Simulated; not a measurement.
# Zr: response to strain

Zr is deformed so: equal xx and yy strain of -1 %. What stress and forces result, by LAPW, PAW and all-electron datasets made for the crystal?

Computed with an electronic-structure code (DFT LDA, scalar-relativistic, unless a step's input says otherwise).

**1. The starting structure**

Symmetry: P6_3/mmc, No. 194, hexagonal system. Conventional cell: a = 3.232 Å, b = 3.232 Å, c = 5.147 Å, α = 90.00°, β = 90.00°, γ = 120.00°. Zr (site symmetry -6m2) is surrounded by 12 Zr at 3.18 to 3.23 Å.

As a file:

```xyz
2
Lattice="3.2320 0.0000 0.0000 -1.6160 2.7990 0.0000 0.0000 0.0000 5.1470" Properties=species:S:1:pos:R:3 pbc="T T T"
Zr    0.0000    1.8660    1.2868
Zr    1.6160    0.9330    3.8603
```

Atoms are numbered in the order of the input: Zr1, Zr2.

**2. After the deformation**

Space group P6_3/mmc before, P6_3/mmc after.

**3. All-electron LAPW**

Input file input.yaml:

```yaml
crystal:
  lattice:
    - [3.1996782403, 0.0, 0.0]
    - [-1.5998391201, 2.7710026399, 0.0]
    - [0.0, 0.0, 5.147]
  atoms:
    - { symbol: Zr, position: [0.3333333333, 0.6666666667, 0.25] }
    - { symbol: Zr, position: [0.6666666667, 0.3333333333, 0.75] }
kpoints:
  mp_grid: { grid: [13, 13, 7] }
  band_path:
    path:
      - [0.0, 0.0, 0.0]
      - [0.5, 0.0, 0.0]
      - [0.3333333333, 0.3333333333, 0.0]
      - [0.0, 0.0, 0.0]
      - [0.0, 0.0, 0.5]
      - [0.5, 0.0, 0.5]
      - [0.3333333333, 0.3333333333, 0.5]
      - [0.0, 0.0, 0.5]
      - [0.5, 0.0, 0.5]
    npoints: 5
scf:
  occupations: { method: fermi_dirac, width: 0.03 }
hamiltonian:
  xc: lda
  pseudopotentials: { kind: all_electron, lapw: { basis_error: 0.00025 } }
output:
  forces: true
  stress: true
  eigenvalues: true
```

The run is started by

```sh
dft run input.yaml --threads 1 --pin off --max-ram 3072MiB --backend cpu --events-out ev --progress --plain --runs-dir out
```

The program printed, shortened:

```text
LAPW: plane waves up to 7.283 Å⁻¹, error target 2.5e-4 eV per atom; small_component_spin mean_spin; Zr in spheres of 1.584 Å, 28 of its electrons in bands, Dirac shells []
[...]
Pseudopotentials: kind: all_electron
Pseudopotential: Zr, LAPW, valence charge 28, Koelling and Harmon's equation, gaussian nucleus
Functional definition: SPW92
[...]
Crystal: 2 atoms, lattice volume = 45.635 Å³
Basis set: ecut = 202.08029700760486 eV, 311 PW (Γ), exchange–correlation at level 2
Bands: 34, of which v1, the nominal top of the filled ones, is band 28 counted from 1 (27 counted from 0)
Symmetry: 24 space group operations
Space group: P63/mmc (ITA 194), of the structure as read, at distance tolerance 3.6e-5 Å
k-points: 84 of 1183
[...]
SCF iter   1: F=—  HF=-195641.890249 eV  |F-HF|=—  |Δ(HF+E_count)|=         —  Δρ=1.82e-2  dr2=1.39e-1  ethr=2.47e-4  ⟨swp⟩=2.8  Hψ=17875  notcnv=0
[...]
the basis was enlarged: its passes take 1.3 MiB over the memory plan, 1 of 1 planned eigensolver slots
[...]
SCF iter   8: F=-195641.711346 eV  HF=-195641.711346 eV  |F-HF|=1.22e-8  |Δ(HF+E_count)|=   7.31e-8  Δρ=1.05e-5  dr2=5.31e-8  ethr=8.05e-10  ⟨swp⟩=2.0  Hψ=8683  notcnv=0
[...]
NSCF: frozen V_eff on 41 k-points
SCF converged after 8 iterations
Free energy (F): -195641.711346 eV
[...]
E sigma→0 (E₀):  -195641.707745 eV
Entropy (-TS):   -0.007200 eV (-3.600 meV/atom)
Fermi energy:    15.878048 eV
[...]
--- Forces (eV/Å), atoms counted from 1 ---
  atom   1  Zr     0.00000000    -0.00000000     0.00000000
  atom   2  Zr    -0.00000000     0.00000000     0.00000000
[...]
--- Stress (GPa, compression-positive) ---
       -4.437582       0.000000       0.000000
        0.000000      -4.437582       0.000000
        0.000000       0.000000      -4.280680
  P = ⅓ Tr σ = -4.3853 GPa (-43.853 kbar)
--- Band table (eV; the first three rows and the last of 84) ---
[...]
```

Run time: 16 s. Hardware: 1 thread of Intel Xeon 6975P-C (Granite Rapids), shared host; peak memory 0.45 GiB.

Read from it: pressure -4.39 GPa; no gap.

**4. Frozen-core PAW**

Input file input.yaml:

```yaml
crystal:
  lattice:
    - [3.1996782403, 0.0, 0.0]
    - [-1.5998391201, 2.7710026399, 0.0]
    - [0.0, 0.0, 5.147]
  atoms:
    - { symbol: Zr, position: [0.3333333333, 0.6666666667, 0.25] }
    - { symbol: Zr, position: [0.6666666667, 0.3333333333, 0.75] }
kpoints:
  mp_grid: { grid: [13, 13, 7] }
scf:
  occupations: { method: fermi_dirac, width: 0.03 }
hamiltonian:
  xc: lda
  pseudopotentials: { kind: paw }
output:
  forces: true
  stress: true
  eigenvalues: true
  efg: { contact_densities: true }
  write_density: true
  write_potential: true
  elf: true
  volumetric_format: npy
```

The run is started by

```sh
dft run input.yaml --threads 1 --pin off --max-ram 3072MiB --backend cpu --events-out ev --progress --plain --runs-dir out
```

The program printed, shortened:

```text
Zr: output.efg is read without spin–orbit coupling, which moves field gradients at and beside such atoms by some per cent and up to a factor of two; PAW files take it under magnetization.noncollinear and magnetization.spin_orbit
[...]
Pseudopotentials: kind: paw
Pseudopotential: Zr, paw, valence charge 12, recommended cutoff 420 eV (normal)
[... 1 set-up line as earlier in the session ...]
[...]
Crystal: 2 atoms, lattice volume = 45.635 Å³
Basis set: ecut = 420 eV, 905 PW (Γ)
Bands: 16, of which v1, the nominal top of the filled ones, is band 12 counted from 1 (11 counted from 0)
[... 2 set-up lines as earlier in the session ...]
k-points: 84 of 1183
[...]
SCF iter   1: F=—  HF=-8154.900122 eV  |F-HF|=—  |Δ(HF+E_count)|=         —  Δρ=5.56e-3  dr2=4.08e-3  ethr=1.77e-3  ⟨swp⟩=4.9  Hψ=5759  notcnv=0
[...]
  atom   1  Zr     0.00000000    -0.00000000     0.00000000
  atom   2  Zr    -0.00000000     0.00000000     0.00000000
[...]
--- Stress (GPa, compression-positive) ---
       -4.461778       0.000000       0.000000
        0.000000      -4.461778       0.000000
        0.000000       0.000000      -4.303387
  P = ⅓ Tr σ = -4.4090 GPa (-44.090 kbar)
--- PAW observables at the nuclei: V_zz in 10²¹ V/m², potentials from the cell's mean, atoms counted from 1 ---
  atom   1  Zr V_zz =    +3.772266   η = 0.0000   by run symmetry: allowed
            electrostatic potential = -5928.937177 V   contact ρ = 488393.965859 e/Å³
  atom   2  Zr V_zz =    +3.772266   η = 0.0000   by run symmetry: allowed
            electrostatic potential = -5928.937177 V   contact ρ = 488393.965859 e/Å³
--- Band table (eV; the first three rows and the last of 84) ---
  k-point 0: bands = ["-34.5973", "-34.4329", "-13.2017", "-12.2652", "-12.2652", "-12.1347", "-12.1202", "-12.1202", "8.3793", "10.9637", "14.9138", "14.9138", "14.9713", "15.3049", "15.6004", "15.6004"]
[...]
```

Run time: 2.7 s. Hardware: 1 thread of Intel Xeon 6975P-C (Granite Rapids), shared host; peak memory 0.43 GiB.

In short: pressure -4.41 GPa; no gap; Vzz Zr1 3.77 (η = 0.00) (10²¹ V/m²).

Density in a lattice plane of the grid's cell (edges 3.20 and 5.15 Å, at 0.333 of the third edge), which holds Zr.

Ten even steps from '0' (0.16 e/Å³) to '9' (4.00 e/Å³):
```
00000000011000
00000001343210
00000014788631
00000137999962
00000148988962
00000137999962
00000014788631
00000001343210
00000000011000
00000000000000
00000000000000
00000000000000
00000000000000
01111000000000
01111000000000
01111000000000
00000000000000
00000000000000
00000000000000
00000000000000
```
Columns run along the first of these edges and rows up along the second, over one cell in 14 and 20 even steps from the bottom left corner. Atoms in the plane (fractional): Zr at (0.67, 0.75).

ELF in the same plane.

Ten even steps from '0' (0.16) to '9' (0.80):
```
13432000232100
01331014788630
00210159999973
10110279745896
10000389501797
10110279745896
00210159999973
01331014788630
13432000232100
22222111111111
10000123444432
00000014677531
00110013677520
12432102577510
13543112577410
12432102577510
00110013677520
00000014677531
10000123444432
22222111111111
```
Columns run along the first of these edges and rows up along the second, over one cell in 14 and 20 even steps from the bottom left corner. Atoms in the plane (fractional): Zr at (0.67, 0.75).

Both are smooth fields of the valence electrons: close to the nuclei they are not physical.

Maxima of ELF outside the ion cores: 0.72 between the atoms, 2.3 Å from Zr.

**5. Datasets made for this crystal**

input.yaml: that of step 4 with these lines changed.

```diff
@@ -14,3 +14,3 @@
   xc: lda
-  pseudopotentials: { kind: paw }
+  pseudopotentials: { kind: all_electron, datasets: crystal }
 output:
@@ -20,5 +20 @@
   efg: { contact_densities: true }
-  write_density: true
-  write_potential: true
-  elf: true
-  volumetric_format: npy
```

The run is started by

```sh
dft run input.yaml --threads 1 --pin off --max-ram 3072MiB --backend cpu --events-out ev --progress --plain --runs-dir out
```

The program printed, shortened:

```text
[...]
band count auto-derived: 21 (N_el = 24.0; filled up to band 12; 16 by the electrons, moments and atoms)
Zr: output.efg is read without spin–orbit coupling, which moves field gradients at and beside such atoms by some per cent and up to a factor of two; PAW files take it under magnetization.noncollinear and magnetization.spin_orbit
[...]
[... 1 set-up line as earlier in the session ...]
Pseudopotential: Zr, paw, valence charge 12, recommended cutoff 240 eV (normal), Koelling and Harmon's equation, gaussian nucleus
[... 1 set-up line as earlier in the session ...]
[...]
Crystal: 2 atoms, lattice volume = 45.635 Å³
Basis set: ecut = 240 eV, 379 PW (Γ)
Bands: 21, of which v1, the nominal top of the filled ones, is band 12 counted from 1 (11 counted from 0)
[... 2 set-up lines as earlier in the session ...]
k-points: 84 of 1183
[...]
  atom   1  Zr     0.00000000    -0.00000000     0.00000000
  atom   2  Zr    -0.00000000     0.00000000     0.00000000
[...]
--- Stress (GPa, compression-positive) ---
       -4.438199       0.000000       0.000000
        0.000000      -4.438199       0.000000
        0.000000       0.000000      -4.281108
  P = ⅓ Tr σ = -4.3858 GPa (-43.858 kbar)
--- PAW observables at the nuclei: V_zz in 10²¹ V/m², potentials from the cell's mean, atoms counted from 1 ---
  atom   1  Zr V_zz =    +3.797193   η = 0.0000   by run symmetry: allowed
            electrostatic potential = -5924.844832 V   contact ρ = 488450.788705 e/Å³
  atom   2  Zr V_zz =    +3.797193   η = 0.0000   by run symmetry: allowed
            electrostatic potential = -5924.844832 V   contact ρ = 488450.788705 e/Å³
--- Band table (eV; the first three rows and the last of 84) ---
  k-point 0: bands = ["-32.7827", "-32.6182", "-11.3891", "-10.4525", "-10.4525", "-10.3210", "-10.3074", "-10.3074", "10.1861", "12.7705", "16.7205", "16.7205", "16.7784", "17.1130", "17.4073", "17.4073", "18.0713", "18.0713", "20.3874"]
[...]
```

Wall time 5.1 s (1 thread of Intel Xeon 6975P-C (Granite Rapids), shared host); peak memory 0.44 GiB.

Read from it: pressure -4.39 GPa; no gap; Vzz Zr1 3.80 (η = 0.00) (10²¹ V/m²).

**6. Side by side**

Stress (GPa, compression positive):

| method | xx | yy | zz | yz | xz | xy |
| --- | --- | --- | --- | --- | --- | --- |
| LAPW | -4.44 | -4.44 | -4.28 | 0.00 | 0.00 | 0.00 |
| PAW | -4.46 | -4.46 | -4.30 | 0.00 | 0.00 | 0.00 |
| crystal datasets | -4.44 | -4.44 | -4.28 | 0.00 | 0.00 | 0.00 |

| method | pressure (GPa) | Vzz Zr1 (10²¹ V/m²) | SCF cycles, all passes |
| --- | --- | --- | --- |
| LAPW | -4.39 | – | 8 |
| PAW | -4.41 | 3.77 | 6 |
| crystal datasets | -4.39 | 3.80 | 7 |

**7. Results**

| quantity | value |
| --- | --- |
| pressure | LAPW -4.39, PAW -4.41, crystal datasets -4.39 GPa |
| largest shear or deviatoric stress (LAPW) | 0.10 GPa |

**Reading.** The largest part of the stress beyond the pressure is 0.10 GPa in size, in the zz component; the atoms are carried along and not relaxed. No run of the undeformed cell stands beside it, so the pressure holds what the given cell had before the change. PAW: stress within 0.02 GPa of LAPW. Crystal datasets: stress within 0.01 GPa of LAPW.
